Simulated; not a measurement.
# K2Li2C: what a guessed cell relaxes into, part 2 of 3

The task: take a trial cell of K2Li2C to zero force and stress.

DFT PBE, scalar-relativistic, plane waves, PAW. Earlier steps stand in the parts before.

## Step 4: Rough relaxation on the coarse mesh

Contents of input.yaml:

```yaml
crystal:
  lattice:
    - [-2.16581479, 2.16581479, 6.35245774]
    - [2.16581479, -2.16581479, 6.35245774]
    - [2.16581479, 2.16581479, -6.35245774]
  atoms:
    - { symbol: K, position: [0.68320078, 0.68320078, 0.0] }
    - { symbol: K, position: [0.31679922, 0.31679922, 0.0] }
    - { symbol: Li, position: [0.75, 0.25, 0.5] }
    - { symbol: Li, position: [0.25, 0.75, 0.5] }
    - { symbol: C, position: [0.0, 0.0, 0.0], spin: 1.0 }
basis:
  ecutwfc: 420
kpoints:
  mp_grid: { grid: [6, 6, 6] }
hamiltonian:
  xc: pbe
scf:
  occupations: { method: gaussian, width: 0.1 }
  lower_state_search: "off"
output:
  forces: true
  stress: true
  eigenvalues: true
  populations: true
magnetization:
  spin_polarized: true
relax:
  adjacent_minimum: "off"
  f_tol: 0.04
  max_steps: 70
  cell: { stress_tol: 0.4 }
```

Run with:

```sh
> dft run input.yaml --threads 1 --pin off --max-ram 2560MiB --backend cpu --events-out ev --progress --plain --runs-dir out
```

The log of the run:

```text
Warning: RAYON_NUM_THREADS=1 ignored (pool sized by the plan → 1); use --threads N
basis.fft_grid_basis auto: the FFT boxes are laid along the combinations [[1, 0, 1], [0, 1, 1], [0, 0, 1]] of the cell's own vectors, 4.332, 4.332 and 7.052 Å long. The dense box has 30×30×48 points. Along the cell's own vectors, as sized, it would have 48×48×48, 2.56 times as many. Of the 16 symmetry operations that the crystal satisfies within crystal.symmetry.tolerance (time reversal apart; of a slab, those that keep its plane) the dense box along the cell's own vectors carries 16, and the one as laid loses 12 of those. basis.fft_grid_basis: typed keeps the cell's own vectors: state it where this run's energies or levels are differenced outside the engine with another run's, or held beside a run that keeps those vectors.
Engine: dft, aarch64-unknown-linux-gnu
Pseudopotentials: kind: paw
Pseudopotential: K, paw, valence charge 9, recommended cutoff 420 eV (normal), K.paw
Pseudopotential: Li, paw, valence charge 3, recommended cutoff 420 eV (normal), Li.paw
Pseudopotential: C, paw, valence charge 4, recommended cutoff 420 eV (normal), C.paw
Functional definition: PBE
  parameter kappa = 0.804
  parameter beta = 0.06672455060314922
  exchange = pbe_x(kappa = kappa, mu = beta*pi^2/3)
  correlation = pbe_c(beta = beta)
Crystal: 5 atoms, lattice volume = 119.191 Å³
Basis set: ecut = 420 eV, 2349 PW (Γ), FFT grids on a1+a3, a2+a3, a3, exchange–correlation on 60×60×96 points (8 copies of the dense FFT grid, shifted against one another)
Bands: 20, of which v1, the nominal top of the filled ones, is band 14 counted from 1 (13 counted from 0)
Symmetry: 16 space group operations
Space group: I4/mmm (ITA 139), of the structure as read, at distance tolerance 4.9e-5 Å
Magnetic group: BNS 139.531 (UNI 1191), of the structure as read, at distance tolerance 4.9e-5 Å
k-points: 30 of 216
Non-local potential: K, projectors of the file, l = 0: 3, l = 1: 2, l = 2: 2
Non-local potential: Li, projectors of the file, l = 0: 3, l = 1: 2, l = 2: 1
Non-local potential: C, projectors of the file, l = 0: 2, l = 1: 2, l = 2: 1
PAW form: soft (Blöchl's): semilocal exchange-correlation on the pseudo side does not see the compensation charge
PAW one-centre angular grid: K, 110 points (default); XC on 64 Gauss nodes
PAW one-centre angular grid: Li, 110 points (default); XC on 64 Gauss nodes
PAW one-centre angular grid: C, 110 points (default); XC on 64 Gauss nodes
Initial density: superposition of atomic densities (chi_scale 0.1, normalization cell, long waves kept (reshape's long-wave potential 0.12 eV rms))
Starting moments: Σ|m| = 1 μB on 1 of 5 sites
Initial wavefunctions: pseudopotential atomic-orbital guess
Functional: x = pbe(κ = 0.804, μ = 0.2195149727645171), c = pbe(β = 0.06672455060314922)
SCF iter   1: F=—  HF=-3727.304504 eV  |F-HF|=—  |Δ(HF+E_count)|=         —  Δρ=5.86e-2 (↑5.86e-2 ↓3.19e-2)  dr2=4.02e1  dr2_m=2.54e-1  M=0.190 μB ∫|m|=0.198 μB  β_m=0.30  ethr=3.10e-3  ⟨swp⟩=7.2  Hψ=7314  notcnv=0
preconditioner: auto → Kerker (q_TF=auto, 2.143 Å⁻¹)  [metal: Δε(μ)=0.004 eV  Ē_g=3.661 eV  σ=0.100 eV  W_gap=0.02  n_scr=24 (ndim 8)  ℏωp=9.6 eV  f_vac=0.000  D(μ)=5.95/eV (n_scr^D=54)]
spin=Collinear: Kerker preconditioning applied to the charge; magnetization (m = ρ↑ − ρ↓) channel mixes plain (no charge-response kernel on spin).
SCF iter   2: F=—  HF=-3723.096435 eV  |F-HF|=—  |Δ(HF+E_count)|=    4.21e0  Δρ=2.15e-2 (↑2.15e-2 ↓1.67e-2)  dr2=8.92e0  dr2_m=1.63e-2  M=0.642 μB ∫|m|=0.676 μB  β_m=0.30  ethr=3.10e-3  ⟨swp⟩=2.9  Hψ=2379  notcnv=0  defer=28
SCF iter   3: F=—  HF=-3722.814172 eV  |F-HF|=—  |Δ(HF+E_count)|=   2.82e-1  Δρ=3.54e-2 (↑3.54e-2 ↓1.35e-2)  dr2=5.58e0  dr2_m=1.61e-1  M=1.169 μB ∫|m|=1.265 μB  β_m=1.00  ethr=3.10e-3  ⟨swp⟩=2.8  Hψ=2351  notcnv=0  defer=46
SCF iter   4: F=—  HF=-3729.665596 eV  |F-HF|=—  |Δ(HF+E_count)|=    6.85e0  Δρ=7.26e-2 (↑7.26e-2 ↓3.66e-2)  dr2=4.83e1  dr2_m=4.31e-1  M=0.095 μB ∫|m|=0.120 μB  β_m=0.30  ethr=3.10e-3  ⟨swp⟩=3.6  Hψ=2780  notcnv=0  defer=70
SCF iter   5: F=—  HF=-3722.694367 eV  |F-HF|=—  |Δ(HF+E_count)|=    6.97e0  Δρ=2.31e-2 (↑2.31e-2 ↓1.53e-2)  dr2=4.95e0  dr2_m=1.96e-2  M=0.748 μB ∫|m|=0.800 μB  β_m=0.30  ethr=3.10e-3  ⟨swp⟩=3.2  Hψ=2894  notcnv=0  defer=26
SCF iter   6: F=—  HF=-3722.301990 eV  |F-HF|=—  |Δ(HF+E_count)|=   3.92e-1  Δρ=7.30e-3 (↑3.43e-3 ↓7.30e-3)  dr2=2.30e-1  dr2_m=1.12e-2  M=0.986 μB ∫|m|=1.083 μB  β_m=1.00  ethr=3.10e-3  ⟨swp⟩=2.0  Hψ=2079  notcnv=0  defer=46
SCF iter   7: F=—  HF=-3722.553866 eV  |F-HF|=—  |Δ(HF+E_count)|=   2.52e-1  Δρ=2.16e-2 (↑2.16e-2 ↓5.99e-3)  dr2=2.24e0  dr2_m=7.82e-2  M=1.333 μB ∫|m|=1.461 μB  β_m=1.00  ethr=8.21e-4  ⟨swp⟩=2.1  Hψ=2142  notcnv=0  defer=57
SCF iter   8: F=—  HF=-3722.413975 eV  |F-HF|=—  |Δ(HF+E_count)|=   1.40e-1  Δρ=7.92e-3 (↑7.92e-3 ↓3.05e-3)  dr2=1.03e-1  dr2_m=3.08e-2  M=1.534 μB ∫|m|=1.670 μB  β_m=1.00  ethr=8.21e-4  ⟨swp⟩=2.3  Hψ=1749  notcnv=0  defer=59
SCF iter   9: F=—  HF=-3722.459684 eV  |F-HF|=—  |Δ(HF+E_count)|=   4.57e-2  Δρ=6.43e-3 (↑6.43e-3 ↓9.00e-4)  dr2=1.32e-1  dr2_m=1.06e-2  M=1.611 μB ∫|m|=1.813 μB  β_m=1.00  ethr=3.67e-4  ⟨swp⟩=1.7  Hψ=1632  notcnv=0  defer=62
SCF iter  10: F=—  HF=-3722.459962 eV  |F-HF|=—  |Δ(HF+E_count)|=   2.78e-4  Δρ=1.28e-3 (↑9.43e-4 ↓1.28e-3)  dr2=8.19e-3  dr2_m=4.73e-4  M=1.619 μB ∫|m|=1.866 μB  β_m=0.30  ethr=3.67e-4  ⟨swp⟩=2.1  Hψ=1707  notcnv=0  defer=61
Mixer restart at iter 10: flushing history
spin-set hold released at iteration 10 (site moments contracting): the magnetisation degrees of freedom join the quasi-Newton model from the next iteration; the mixer history was flushed
SCF iter  11: F=—  HF=-3722.462632 eV  |F-HF|=—  |Δ(HF+E_count)|=   2.67e-3  Δρ=8.74e-4 (↑7.93e-4 ↓8.74e-4)  dr2=4.87e-3  dr2_m=4.89e-4  M=1.623 μB ∫|m|=1.882 μB  β_m=0.59  ethr=2.93e-5  ⟨swp⟩=1.9  Hψ=1538  notcnv=0  defer=68
SCF iter  12: F=—  HF=-3722.465739 eV  |F-HF|=—  |Δ(HF+E_count)|=   3.11e-3  Δρ=5.61e-4 (↑5.01e-4 ↓5.61e-4)  dr2=1.33e-3  dr2_m=2.39e-4  M=1.629 μB ∫|m|=1.918 μB  β_m=0.79  ethr=1.74e-5  ⟨swp⟩=2.0  Hψ=1288  notcnv=0  defer=68
SCF iter  13: F=—  HF=-3722.466498 eV  |F-HF|=—  |Δ(HF+E_count)|=   7.59e-4  Δρ=2.39e-4 (↑2.39e-4 ↓1.97e-4)  dr2=1.19e-4  dr2_m=4.36e-5  M=1.629 μB ∫|m|=1.961 μB  β_m=0.90  ethr=4.75e-6  ⟨swp⟩=2.0  Hψ=1370  notcnv=0  defer=68
SCF iter  14: F=—  HF=-3722.466718 eV  |F-HF|=—  |Δ(HF+E_count)|=   2.21e-4  Δρ=6.44e-5 (↑6.44e-5 ↓6.11e-5)  dr2=1.26e-5  dr2_m=3.12e-6  M=1.622 μB ∫|m|=1.984 μB  β_m=0.95  ethr=4.25e-7  ⟨swp⟩=2.2  Hψ=1610  notcnv=0  defer=68
SCF iter  15: F=—  HF=-3722.466747 eV  |F-HF|=—  |Δ(HF+E_count)|=   2.85e-5  Δρ=1.59e-5 (↑1.59e-5 ↓1.39e-5)  dr2=7.23e-7  dr2_m=1.28e-7  M=1.618 μB ∫|m|=1.992 μB  β_m=0.97  ethr=4.49e-8  ⟨swp⟩=2.3  Hψ=1837  notcnv=0  defer=68
iter 16 did not close the SCF: its close was put off until two iterations running show no level that it waits for move by more than its bar (scf_convergence_deferred on its scf_iter line)
SCF iter  16: F=-3722.466750 eV  HF=-3722.466750 eV  |F-HF|=1.74e-7  |Δ(HF+E_count)|=   2.77e-6  Δρ=3.28e-6 (↑3.28e-6 ↓2.59e-6)  dr2=6.51e-8  dr2_m=1.36e-9  M=1.617 μB ∫|m|=1.993 μB  β_m=0.99  ethr=3.57e-10  ⟨swp⟩=7.8  Hψ=6393  notcnv=0
iter 17 did not close the SCF: its close was put off until two iterations running show no level that it waits for move by more than its bar (scf_convergence_deferred on its scf_iter line)
SCF iter  17: F=-3722.466750 eV  HF=-3722.466750 eV  |F-HF|=6.29e-9  |Δ(HF+E_count)|=   2.10e-7  Δρ=1.28e-6 (↑1.28e-6 ↓1.14e-6)  dr2=9.11e-9  dr2_m=7.45e-10  M=1.617 μB ∫|m|=1.994 μB  β_m=0.99  ethr=2.32e-10  ⟨swp⟩=2.3  Hψ=3930  notcnv=0
SCF iter  18: F=-3722.466750 eV  HF=-3722.466750 eV  |F-HF|=7.76e-10  |Δ(HF+E_count)|=   1.27e-8  Δρ=4.57e-7 (↑4.57e-7 ↓3.97e-7)  dr2=3.39e-10  dr2_m=1.51e-10  M=1.617 μB ∫|m|=1.994 μB  ethr=3.25e-11  ⟨swp⟩=1.4  Hψ=2974  notcnv=0
SCF 1 converged in 18 iterations: F = -3722.466750 eV  dr2 = 3.39e-10
relax step   1: F+E_penalty+E_count = -3722.46675002 eV  Δ(F+E_penalty+E_count) = +0.000e0 eV  max|allowed force component| = 3.889e0 eV/Å  Δτ_max = 0.0000 Å  P = +11.052 GPa  Ω = 119.191 Å³  (18 SCF iters, dr2 threshold 1.00e-7 eV, accepted)
[... from here on, the SCF cycles and remarks between the steps are left out ...]
relax step   2: F+E_penalty+E_count = -3724.41774836 eV  Δ(F+E_penalty+E_count) = -1.951e0 eV  max|allowed force component| = 3.616e0 eV/Å  Δτ_max = 0.1949 Å  P = +8.280 GPa  Ω = 123.865 Å³  energy of the carried Pulay correction = -1.134e-3 eV  (9 SCF iters, dr2 threshold 5.00e-7 eV, accepted)
relax step   3: F+E_penalty+E_count = -3725.92054597 eV  Δ(F+E_penalty+E_count) = -1.503e0 eV  max|allowed force component| = 3.163e0 eV/Å  Δτ_max = 0.1905 Å  P = +5.946 GPa  Ω = 127.865 Å³  energy of the carried Pulay correction = -2.071e-3 eV  (10 SCF iters, dr2 threshold 5.00e-7 eV, accepted)
relax step   4: F+E_penalty+E_count = -3727.14688799 eV  Δ(F+E_penalty+E_count) = -1.226e0 eV  max|allowed force component| = 2.519e0 eV/Å  Δτ_max = 0.1956 Å  P = +3.929 GPa  Ω = 131.354 Å³  energy of the carried Pulay correction = -2.864e-3 eV  (10 SCF iters, dr2 threshold 5.00e-7 eV, accepted)
relax step   5: F+E_penalty+E_count = -3728.17037170 eV  Δ(F+E_penalty+E_count) = -1.023e0 eV  max|allowed force component| = 1.920e0 eV/Å  Δτ_max = 0.1888 Å  P = +2.634 GPa  Ω = 133.754 Å³  energy of the carried Pulay correction = -3.397e-3 eV  (11 SCF iters, dr2 threshold 5.00e-7 eV, accepted)
relax step   6: F+E_penalty+E_count = -3728.96917088 eV  Δ(F+E_penalty+E_count) = -7.988e-1 eV  max|allowed force component| = 1.025e0 eV/Å  Δτ_max = 0.1945 Å  P = +1.676 GPa  Ω = 135.678 Å³  energy of the carried Pulay correction = -3.817e-3 eV  (11 SCF iters, dr2 threshold 5.00e-7 eV, accepted)
relax step   7: F+E_penalty+E_count = -3729.46143328 eV  Δ(F+E_penalty+E_count) = -4.923e-1 eV  max|allowed force component| = 1.536e-1 eV/Å  Δτ_max = 0.1488 Å  P = +1.259 GPa  Ω = 137.823 Å³  energy of the carried Pulay correction = -4.278e-3 eV  (11 SCF iters, dr2 threshold 5.00e-7 eV, accepted)
relax step   8: F+E_penalty+E_count = -3729.78283720 eV  Δ(F+E_penalty+E_count) = -3.214e-1 eV  max|allowed force component| = 9.732e-3 eV/Å  Δτ_max = 0.0490 Å  P = +0.982 GPa  Ω = 138.978 Å³  energy of the carried Pulay correction = -4.523e-3 eV  (9 SCF iters, dr2 threshold 5.00e-7 eV, accepted)
relax step   9: F+E_penalty+E_count = -3730.05080774 eV  Δ(F+E_penalty+E_count) = -2.680e-1 eV  max|allowed force component| = 4.474e-2 eV/Å  Δτ_max = 0.0203 Å  P = +0.687 GPa  Ω = 139.666 Å³  energy of the carried Pulay correction = -4.668e-3 eV  (7 SCF iters, dr2 threshold 5.00e-7 eV, accepted)
relax step  10: F+E_penalty+E_count = -3730.28254947 eV  Δ(F+E_penalty+E_count) = -2.317e-1 eV  max|allowed force component| = 2.095e-2 eV/Å  Δτ_max = 0.0339 Å  P = +0.617 GPa  Ω = 137.687 Å³  energy of the carried Pulay correction = -4.249e-3 eV  (7 SCF iters, dr2 threshold 5.00e-7 eV, accepted)
relax step  11: F+E_penalty+E_count = -3730.42276171 eV  Δ(F+E_penalty+E_count) = -1.402e-1 eV  max|allowed force component| = 3.717e-3 eV/Å  Δτ_max = 0.0177 Å  P = +0.392 GPa  Ω = 136.731 Å³  energy of the carried Pulay correction = -4.044e-3 eV  (7 SCF iters, dr2 threshold 5.00e-7 eV, accepted)
relax step  12: F+E_penalty+E_count = -3730.47861461 eV  Δ(F+E_penalty+E_count) = -5.585e-2 eV  max|allowed force component| = 1.674e-3 eV/Å  Δτ_max = 0.0202 Å  P = +0.130 GPa  Ω = 135.601 Å³  energy of the carried Pulay correction = -3.800e-3 eV  (8 SCF iters, dr2 threshold 5.00e-7 eV, accepted)
relax step  13: F+E_penalty+E_count = -3730.68306910 eV  Δ(F+E_penalty+E_count) = -2.045e-1 eV  max|allowed force component| = 3.251e-2 eV/Å  Δτ_max = 0.0000 Å  P = +1.356 GPa  Ω = 135.601 Å³  stress off target by 3.73e0 GPa  SCF on the basis re-selected at this cell (its energy is not comparable with the rows above)  (9 SCF iters)
relax step  14: F+E_penalty+E_count = -3730.77386807 eV  Δ(F+E_penalty+E_count) = -9.080e-2 eV  max|allowed force component| = 3.472e-3 eV/Å  Δτ_max = 0.0089 Å  P = +0.809 GPa  Ω = 141.223 Å³  energy of the carried Pulay correction = -1.471e-3 eV  (9 SCF iters, dr2 threshold 5.00e-7 eV, accepted)
relax step  15: F+E_penalty+E_count = -3730.83325694 eV  Δ(F+E_penalty+E_count) = -5.939e-2 eV  max|allowed force component| = 2.375e-2 eV/Å  Δτ_max = 0.0182 Å  P = +0.465 GPa  Ω = 145.760 Å³  energy of the carried Pulay correction = -2.999e-3 eV  (7 SCF iters, dr2 threshold 5.00e-7 eV, accepted)
relax step  16: F+E_penalty+E_count = -3730.85637013 eV  Δ(F+E_penalty+E_count) = -2.311e-2 eV  max|allowed force component| = 1.471e-1 eV/Å  Δτ_max = 0.0244 Å  P = +0.202 GPa  Ω = 148.991 Å³  energy of the carried Pulay correction = -4.305e-3 eV  (8 SCF iters, dr2 threshold 5.00e-7 eV, accepted)
relax step  17: F+E_penalty+E_count = -3730.86662480 eV  Δ(F+E_penalty+E_count) = -1.025e-2 eV  max|allowed force component| = 9.202e-2 eV/Å  Δτ_max = 0.0700 Å  P = -0.028 GPa  Ω = 154.253 Å³  energy of the carried Pulay correction = -6.820e-3 eV  (9 SCF iters, dr2 threshold 5.00e-7 eV, accepted)
relax step  18: F+E_penalty+E_count = -3730.87060658 eV  Δ(F+E_penalty+E_count) = -3.982e-3 eV  max|allowed force component| = 4.401e-3 eV/Å  Δτ_max = 0.0224 Å  P = +0.004 GPa  Ω = 153.057 Å³  energy of the carried Pulay correction = -6.227e-3 eV  (7 SCF iters, dr2 threshold 5.00e-7 eV, accepted)
relax step  19: F+E_penalty+E_count = -3730.88203211 eV  Δ(F+E_penalty+E_count) = -1.143e-2 eV  max|allowed force component| = 4.194e-3 eV/Å  Δτ_max = 0.0000 Å  P = +0.039 GPa  Ω = 153.057 Å³  stress off target by 1.39e-1 GPa  SCF on the basis re-selected at this cell (its energy is not comparable with the rows above)  (7 SCF iters)
basis re-selected at this cell: Δ(F+E_penalty+E_count) = -1.143e-2 eV, ΔP = +0.035 GPa vs the last step (what re-selecting the basis moved, of the pressure what is left beyond the Pulay correction that the steps carried, after the strain that the cell walked since its last selection, with what the two solves' SCF thresholds leave and, on support functions, any second-order correction that the steps lacked; it is no measure of the basis error at this ecutwfc). The dense FFT grid was sized anew with the basis: this SCF ran on 27×27×72 points, the steps before it on 27×27×64, so part of this shift can come from that change (see relax.cell in the input reference). This SCF's stress stands 1.39e-1 GPa from its target on what of the cell is left free (relax.cell.stress_tol is 4.00e-1 GPa) and its largest allowed force component is 4.19e-3 eV/Å (relax.f_tol is 4.00e-2 eV/Å): within both
SCF converged after 7 iterations
Magnetization: 2.2608 μB (15.1304 up, 12.8696 down)
Absolute magnetization: 2.8696 μB (∫|ρ↑−ρ↓|, with the PAW one-centre terms)
Spin contamination: 0.3329 ħ² per cell (⟨S²⟩ above its minimum at these occupations)
Per-site moments (μB) at R_I (Å): [(0.03850307135922681, 1.3198531553948019), (0.03850307135922685, 1.319853155394802), (-0.026559577787893505, 1.1392455736432712), (-0.02655957778789358, 1.1392455736432712), (2.0573527876351285, 1.3198531553948019)]
Free energy (F): -3730.882032 eV
Harris-Foulkes:  -3730.882032 eV  (|F-HF|=7.59e-11)
Internal energy: -3730.868708 eV  (E = F + TS)
E sigma→0 (E₀):  -3730.875370 eV
Entropy (-TS):   -0.013324 eV (-2.665 meV/atom)
Fermi energy:    2.409212 eV
--- Per-component energies (eV) ---
  E_band       = -443.826379
  E_kinetic    = 629.174820
  E_local      = -1943.240065  (includes V_loc(G=0)·N_el)
  E_nonlocal   = -12.748341
  E_hartree    = 690.701575
  E_xc         = -334.871441
  E_vxc        = -410.262325  (∫ρ·V_xc dr)
  E_paw        = -1703.657661  (= ΣΔE_a)
  E_vpaw       = -88.153027  (= ΣTr[D̂ρ^β])
  E_aug_tail   = 0.000014  (compensation charges beyond the density's cutoff)
  E_ewald      = -1056.227608
  E_smearing   = -0.013324  (= −TS)
  E_closure    = 0.000000  (closes the sum)
  Σ components = -3730.882032   (vs F -3730.882032, Δ=0.00e0)
--- Forces (eV/Å), atoms counted from 1 ---
  atom   1  K      0.00000000    -0.00000000     0.00419370
  atom   2  K     -0.00000000    -0.00000000    -0.00419370
  atom   3  Li     0.00000000     0.00000000     0.00000000
  atom   4  Li    -0.00000000     0.00000000     0.00000000
  atom   5  C     -0.00000000    -0.00000000     0.00000000
  max |Σ_I F_I| component: 3.39e-18 eV/Å
--- Stress (GPa, compression-positive) ---
       -0.010524      -0.000000       0.000000
       -0.000000      -0.010524       0.000000
        0.000000      -0.000000       0.139130
  P = ⅓ Tr σ = 0.0394 GPa (0.394 kbar)
--- Band table (eV; the first three rows and the last of 60) ---
  k-point 0 ↑: bands = ["-44.4751", "-44.4394", "-28.7998", "-28.7434", "-12.5690", "-12.1861", "-12.1861", "-12.1262", "-12.1262", "-12.0895", "-7.2145", "0.0568", "0.2798", "1.7317", "1.7317", "2.4067", "4.5103", "6.1186", "6.5484", "6.5484"]
  k-point 1 ↑: bands = ["-44.4705", "-44.4437", "-28.7923", "-28.7364", "-12.5445", "-12.2522", "-12.2343", "-12.1766", "-12.1694", "-12.0790", "-7.0839", "0.4272", "0.6223", "1.3089", "1.3387", "2.7758", "4.8460", "5.1797", "5.9957", "6.5973"]
  k-point 2 ↑: bands = ["-44.4613", "-44.4524", "-28.7774", "-28.7225", "-12.4991", "-12.3470", "-12.3298", "-12.2616", "-12.2546", "-12.0590", "-6.9009", "0.6936", "0.7635", "0.9925", "1.6326", "3.3482", "4.0497", "5.3531", "5.8528", "6.0889"]
  k-point 29 ↓: bands = ["-44.4866", "-44.4509", "-28.7738", "-28.7172", "-12.5378", "-12.1579", "-12.1579", "-12.1011", "-12.1011", "-12.0735", "-4.5695", "-0.1951", "1.6288", "2.3951", "4.2538", "4.2538", "6.1040", "6.3317", "6.4236", "6.4236"]
--- Relaxed structure (17 steps of the walk, 17 accepted, 2 SCFs on fresh bases) ---
  F+E_penalty+E_count = -3730.88203211 eV   max|allowed force component| = 4.194e-3 eV/Å   (the final SCF, on the basis selected at the relaxed cell)
  cell:  # Å, volume = 153.0569 Å³
    - [-1.9528927771149465, 1.9528927771149465, 10.033125870587694]
    - [1.9528927771149465, -1.9528927771149465, 10.033125870587694]
    - [1.9528927771149465, 1.9528927771149465, -10.033125870587694]
  atoms:
    - { symbol: K, position: [0.58051295421243, 0.58051295421243, 9.921507906308992e-34] }
    - { symbol: K, position: [0.4194870457875699, 0.4194870457875699, 8.851049890786875e-34] }
    - { symbol: Li, position: [0.75, 0.25000000000000006, 0.5] }
    - { symbol: Li, position: [0.25000000000000006, 0.75, 0.5] }
    - { symbol: C, position: [-1.09231642112541e-19, -1.092316421125413e-19, -9.385654213719562e-35] }
--- Löwdin populations: 5 sites ---
  site symbol       q [e]    m [muB]
     0      K      8.4332    -0.0812
     1      K      8.4332    -0.0812
     2     Li      2.9628    -0.0381
     3     Li      2.9628    -0.0381
     4      C      4.8501     2.5358
  spilling = 0.012778 (of n_electrons = 28.000000)
```

Wall time 3.1 min (1 thread of Arm Neoverse V2, shared host); peak memory 0.48 GiB.

The steps of the relaxation:

| step | energy from step 1 (eV/cell) | largest force component (eV/Å) | pressure (GPa) | volume (Å³) |
| --- | --- | --- | --- | --- |
| 1 | 0.0000 | 3.8886 | 11.05 | 119.19 |
| 2 | -1.9510 | 3.6161 | 8.28 | 123.87 |
| 3 | -3.4538 | 3.1634 | 5.95 | 127.87 |
| 4 | -4.6801 | 2.5192 | 3.93 | 131.35 |
| 5 | -5.7036 | 1.9203 | 2.63 | 133.75 |
| 6 | -6.5024 | 1.0247 | 1.68 | 135.68 |
| 7 | -6.9947 | 0.1536 | 1.26 | 137.82 |
| 8 | -7.3161 | 0.0097 | 0.98 | 138.98 |
| 9 | -7.5841 | 0.0447 | 0.69 | 139.67 |
| 10 | -7.8158 | 0.0210 | 0.62 | 137.69 |
| 11 | -7.9560 | 0.0037 | 0.39 | 136.73 |
| 12 | -8.0119 | 0.0017 | 0.13 | 135.60 |
| 13 | -8.2163 | 0.0325 | 1.36 | 135.60 |
| 14 | -8.3071 | 0.0035 | 0.81 | 141.22 |
| 15 | -8.3665 | 0.0237 | 0.46 | 145.76 |
| 16 | -8.3896 | 0.1471 | 0.20 | 148.99 |
| 17 | -8.3999 | 0.0920 | -0.03 | 154.25 |
| 18 | -8.4039 | 0.0044 | 0.00 | 153.06 |
| 19 | -8.4153 | 0.0042 | 0.04 | 153.06 |

Step 1 is the start. Steps 13, 19 each repeat the geometry before them on a plane-wave basis chosen anew, so the energy can jump there without any move.

Lengths and angles in the start's conventional setting:

|  | before | after | change |
| --- | --- | --- | --- |
| a (Å) | 4.332 | 3.906 | -9.8 % |
| b (Å) | 4.332 | 3.906 | -9.8 % |
| c (Å) | 12.705 | 20.066 | +57.9 % |
| volume (Å³/atom) | 23.84 | 30.61 | +28.4 % |
| shortest distance (Å) | 2.326 | 2.762 | +18.7 % |
| space group (0.01 Å) | I4/mmm | I4/mmm | same |

Forces and stress were held to the start's 16 operations: a distortion of lower symmetry was not tested.

Per atom:

| atom | moment in the atom's sphere (μB) | Löwdin electrons |
| --- | --- | --- |
| K1 | 0.04 | 8.43 |
| K2 | 0.04 | 8.43 |
| Li3 | -0.03 | 2.96 |
| Li4 | -0.03 | 2.96 |
| C5 | 2.06 | 4.85 |

The Löwdin counts miss 0.36 of the 28 electrons, which the atomic orbitals do not span, so they are no charges.

[end of part 2 of 3]
